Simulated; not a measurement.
# TiC: response to strain

Aim: deform TiC (zz strain of -3 %) and compute stress, forces and field gradients with LAPW, PAW and all-electron datasets made for the crystal.

Program: an electronic-structure code. Level of theory: DFT PBEsol, scalar-relativistic. These are calculated values, not measurements.

### 1 The system as given

It takes space group Fm-3m (No. 225, cubic). The conventional cell has a = 4.328 Å, b = 4.328 Å, c = 4.328 Å, α = 90.00°, β = 90.00°, γ = 90.00°. Ti (site symmetry m-3m) is surrounded by 6 C at 2.16 Å. Around C (site symmetry m-3m) lie 6 Ti at 2.16 Å.

As a file:

```xyz
2
Lattice="0.0000 2.1640 2.1640 2.1640 0.0000 2.1640 2.1640 2.1640 0.0000" Properties=species:S:1:pos:R:3 pbc="T T T"
Ti    0.0000    0.0000    0.0000
C     2.1640    2.1640    2.1640
```

Atoms are numbered in the order of the input: Ti1, C2.

### 2 The deformed structure

Space group Fm-3m before, I4/mmm after.

### 3 All-electron LAPW

File input.yaml:

```yaml
crystal:
  lattice:
    - [0.0, 2.164, 2.09908]
    - [2.164, 0.0, 2.09908]
    - [2.164, 2.164, 0.0]
  atoms:
    - { symbol: Ti, position: [0.0, 0.0, 0.0] }
    - { symbol: C, position: [0.5, 0.5, 0.5] }
kpoints:
  mp_grid: { grid: [16, 16, 16] }
  band_path:
    path:
      - [0.0, 0.0, 0.0]
      - [0.0, 0.5, 0.5]
      - [0.25, 0.75, 0.5]
      - [0.0, 0.5, 0.0]
      - [0.0, 0.0, 0.0]
      - [0.5, 0.5, 0.0]
      - [0.3828515251, 0.6171484749, 0.0]
      - [-0.3828515251, 0.3828515251, 0.0]
      - [0.0, 0.0, 0.0]
    npoints: 5
scf:
  occupations: { method: fermi_dirac, width: 0.03 }
hamiltonian:
  xc: pbesol
  pseudopotentials: { kind: all_electron, lapw: { basis_error: 0.001 } }
output:
  forces: true
  stress: true
  eigenvalues: true
```

Launch:

```bash
> dft run input.yaml --threads 1 --pin off --max-ram 3072MiB --backend cpu --events-out ev --progress --plain --runs-dir out
```

Log, cut to the lines that bear on the results:

```text
LAPW: plane waves up to 9.320 Å⁻¹, error target 1.0e-3 eV per atom; small_component_spin mean_spin; C in spheres of 0.911 Å, 6 of its electrons in bands, Dirac shells []; Ti in spheres of 1.188 Å, 18 of its electrons in bands, Dirac shells []
[...]
Pseudopotentials: kind: all_electron
Pseudopotential: Ti, LAPW, valence charge 18, Koelling and Harmon's equation, gaussian nucleus
Pseudopotential: C, LAPW, valence charge 6, Koelling and Harmon's equation, gaussian nucleus
Functional definition: PBEsol
[...]
Crystal: 2 atoms, lattice volume = 19.660 Å³
Basis set: ecut = 330.9290305430331 eV, 275 PW (Γ), FFT grids on a1, a2, −a2+a3, exchange–correlation at level 2
Bands: 16, of which v1, the nominal top of the filled ones, is band 12 counted from 1 (11 counted from 0)
Symmetry: 16 space group operations
Space group: I4/mmm (ITA 139), of the structure as read, at distance tolerance 2.7e-5 Å
k-points: 349 of 4096
[...]
SCF iter   1: F=—  HF=-24244.222959 eV  |F-HF|=—  |Δ(HF+E_count)|=         —  Δρ=1.60e-1  dr2=6.16e0  ethr=2.57e-2  ⟨swp⟩=2.0  Hψ=35205  notcnv=0
[...]
the basis was enlarged: its passes take 109.6 KiB over the memory plan, 1 of 1 planned eigensolver slots
[...]
SCF iter   8: F=-24242.007593 eV  HF=-24242.007593 eV  |F-HF|=6.36e-8  |Δ(HF+E_count)|=   4.83e-7  Δρ=1.03e-5  dr2=2.36e-8  ethr=2.55e-9  ⟨swp⟩=2.0  Hψ=15731  notcnv=0
[...]
NSCF: frozen V_eff on 41 k-points
SCF converged after 8 iterations
Free energy (F): -24242.007593 eV
[...]
E sigma→0 (E₀):  -24242.007111 eV
Entropy (-TS):   -0.000964 eV (-0.482 meV/atom)
Fermi energy:    15.617125 eV
[...]
--- Forces (eV/Å), atoms counted from 1 ---
  atom   1  Ti     0.00000000     0.00000000     0.00000000
  atom   2  C      0.00000000     0.00000000     0.00000000
[...]
--- Stress (GPa, compression-positive) ---
       -2.537522       0.000000       0.000000
        0.000000      -2.537522       0.000000
        0.000000       0.000000      11.520567
  P = ⅓ Tr σ = 2.1485 GPa (21.485 kbar)
--- Band table (eV; the first three rows and the last of 349) ---
  k-point 0: bands = ["-421.9916", "-421.9916", "-421.9626", "-247.6626", "-40.5812", "-16.7143", "-16.7143", "-16.6846", "3.0829", "16.2126", "16.2126", "16.4511", "17.2993", "17.3075", "17.3075", "17.4399"]
[...]
```

It took 12 s on 1 thread of AMD EPYC 9R45 (Zen 5), shared host; peak memory 0.7 GiB.

This run gives: pressure 2.15 GPa; no gap.

### 4 PAW with frozen cores

File input.yaml:

```yaml
crystal:
  lattice:
    - [0.0, 2.164, 2.09908]
    - [2.164, 0.0, 2.09908]
    - [2.164, 2.164, 0.0]
  atoms:
    - { symbol: Ti, position: [0.0, 0.0, 0.0] }
    - { symbol: C, position: [0.5, 0.5, 0.5] }
kpoints:
  mp_grid: { grid: [16, 16, 16] }
scf:
  occupations: { method: fermi_dirac, width: 0.03 }
hamiltonian:
  xc: pbesol
  pseudopotentials: { kind: paw }
output:
  forces: true
  stress: true
  eigenvalues: true
  efg: { contact_densities: true }
```

Launch:

```bash
> dft run input.yaml --threads 1 --pin off --max-ram 3072MiB --backend cpu --events-out ev --progress --plain --runs-dir out
```

Log, cut to the lines that bear on the results:

```text
[...]
Pseudopotentials: kind: paw
Pseudopotential: Ti, paw, valence charge 12, recommended cutoff 420 eV (normal)
Pseudopotential: C, paw, valence charge 4, recommended cutoff 420 eV (normal)
[... 1 set-up line as earlier in the session ...]
[...]
Crystal: 2 atoms, lattice volume = 19.660 Å³
Basis set: ecut = 420 eV, 371 PW (Γ), exchange–correlation on 48×48×48 points (8 copies of the dense FFT grid, shifted against one another)
Bands: 12, of which v1, the nominal top of the filled ones, is band 8 counted from 1 (7 counted from 0)
[... 2 set-up lines as earlier in the session ...]
k-points: 349 of 4096
[...]
SCF iter   1: F=—  HF=-2722.407462 eV  |F-HF|=—  |Δ(HF+E_count)|=         —  Δρ=1.05e-2  dr2=2.43e-2  ethr=1.77e-3  ⟨swp⟩=4.3  Hψ=19931  notcnv=0
[...]
Fermi energy:    15.160435 eV
[...]
--- Forces (eV/Å), atoms counted from 1 ---
  atom   1  Ti    -0.00000000     0.00000000     0.00000000
  atom   2  C      0.00000000     0.00000000     0.00000000
[...]
--- Stress (GPa, compression-positive) ---
       -2.513550       0.000000       0.000000
        0.000000      -2.513550       0.000000
        0.000000       0.000000      11.547819
  P = ⅓ Tr σ = 2.1736 GPa (21.736 kbar)
--- PAW observables at the nuclei: V_zz in 10²¹ V/m², potentials from the cell's mean, atoms counted from 1 ---
  atom   1  Ti V_zz =    -2.560349   η = 0.0000   by run symmetry: allowed
            electrostatic potential = -2533.588639 V   contact ρ = 56640.233594 e/Å³
  atom   2  C  V_zz =    -0.335203   η = 0.0000   by run symmetry: allowed
            electrostatic potential = -422.564409 V   contact ρ = 862.841038 e/Å³
--- Band table (eV; the first three rows and the last of 349) ---
  k-point 0: bands = ["-41.0374", "-17.1687", "-17.1687", "-17.1390", "2.6255", "15.7561", "15.7561", "15.9944", "16.8449", "16.8504", "16.8504", "16.9843"]
[...]
```

Wall time 2.5 s (1 thread of AMD EPYC 9R45 (Zen 5), shared host); peak memory 0.47 GiB.

In short: pressure 2.17 GPa; no gap; Vzz Ti1 -2.56 (η = 0.00), C2 -0.34 (η = 0.00) (10²¹ V/m²).

### 5 Datasets made for this crystal

Changes to input.yaml since step 4:

```diff
@@ -14,3 +14,3 @@
   xc: pbesol
-  pseudopotentials: { kind: paw }
+  pseudopotentials: { kind: all_electron, datasets: crystal }
 output:
```

Launch:

```bash
> dft run input.yaml --threads 1 --pin off --max-ram 3072MiB --backend cpu --events-out ev --progress --plain --runs-dir out
```

Log, cut to the lines that bear on the results:

```text
[...]
[... 1 set-up line as earlier in the session ...]
Pseudopotential: Ti, paw, valence charge 12, recommended cutoff 380 eV (normal), Koelling and Harmon's equation, gaussian nucleus
Pseudopotential: C, paw, valence charge 4, recommended cutoff 380 eV (normal), Koelling and Harmon's equation, gaussian nucleus
[... 1 set-up line as earlier in the session ...]
[...]
Crystal: 2 atoms, lattice volume = 19.660 Å³
Basis set: ecut = 380 eV, 331 PW (Γ), exchange–correlation on 40×40×40 points (8 copies of the dense FFT grid, shifted against one another)
Bands: 12, of which v1, the nominal top of the filled ones, is band 8 counted from 1 (7 counted from 0)
[... 2 set-up lines as earlier in the session ...]
k-points: 349 of 4096
[...]
--- Forces (eV/Å), atoms counted from 1 ---
  atom   1  Ti    -0.00000000     0.00000000     0.00000000
  atom   2  C      0.00000000     0.00000000    -0.00000000
[...]
--- Stress (GPa, compression-positive) ---
       -2.534864       0.000000       0.000000
        0.000000      -2.534864       0.000000
        0.000000       0.000000      11.521557
  P = ⅓ Tr σ = 2.1506 GPa (21.506 kbar)
--- PAW observables at the nuclei: V_zz in 10²¹ V/m², potentials from the cell's mean, atoms counted from 1 ---
  atom   1  Ti V_zz =    -2.561626   η = 0.0000   by run symmetry: allowed
            electrostatic potential = -2532.057543 V   contact ρ = 56687.212310 e/Å³
  atom   2  C  V_zz =    -0.336760   η = 0.0000   by run symmetry: allowed
            electrostatic potential = -421.782236 V   contact ρ = 862.988162 e/Å³
--- Band table (eV; the first three rows and the last of 349) ---
  k-point 0: bands = ["-40.5814", "-16.7144", "-16.7144", "-16.6850", "3.0830", "16.2124", "16.2124", "16.4511", "17.2993", "17.3075"]
[...]
```

Wall time 8.3 s (1 thread of AMD EPYC 9R45 (Zen 5), shared host); peak memory 0.68 GiB.

This run gives: pressure 2.15 GPa; no gap; Vzz Ti1 -2.56 (η = 0.00), C2 -0.34 (η = 0.00) (10²¹ V/m²).

### 6 Side by side

Stress (GPa, compression positive):

```tsv
method	xx	yy	zz	yz	xz	xy
LAPW	-2.54	-2.54	11.52	0.00	0.00	0.00
PAW	-2.51	-2.51	11.55	0.00	0.00	0.00
crystal datasets	-2.53	-2.53	11.52	0.00	0.00	0.00
```

```
          method  pressure (GPa)  Vzz Ti1 (10²¹ V/m²)  Vzz C2 (10²¹ V/m²)  SCF cycles, all passes
            LAPW            2.15                    –                   –                       8
             PAW            2.17                -2.56               -0.34                       6
crystal datasets            2.15                -2.56               -0.34                       9
```

### 7 Summary of results

| quantity | value |
| --- | --- |
| pressure | LAPW 2.15, PAW 2.17, crystal datasets 2.15 GPa |
| largest shear or deviatoric stress (LAPW) | 9.37 GPa |

What this shows: The largest part of the stress beyond the pressure is 9.37 GPa in size, in the zz component; the atoms are carried along and not relaxed. No run of the undeformed cell stands beside it, so the pressure holds what the given cell had before the change. PAW: stress within 0.03 GPa of LAPW. Crystal datasets: stress within 0.01 GPa of LAPW.
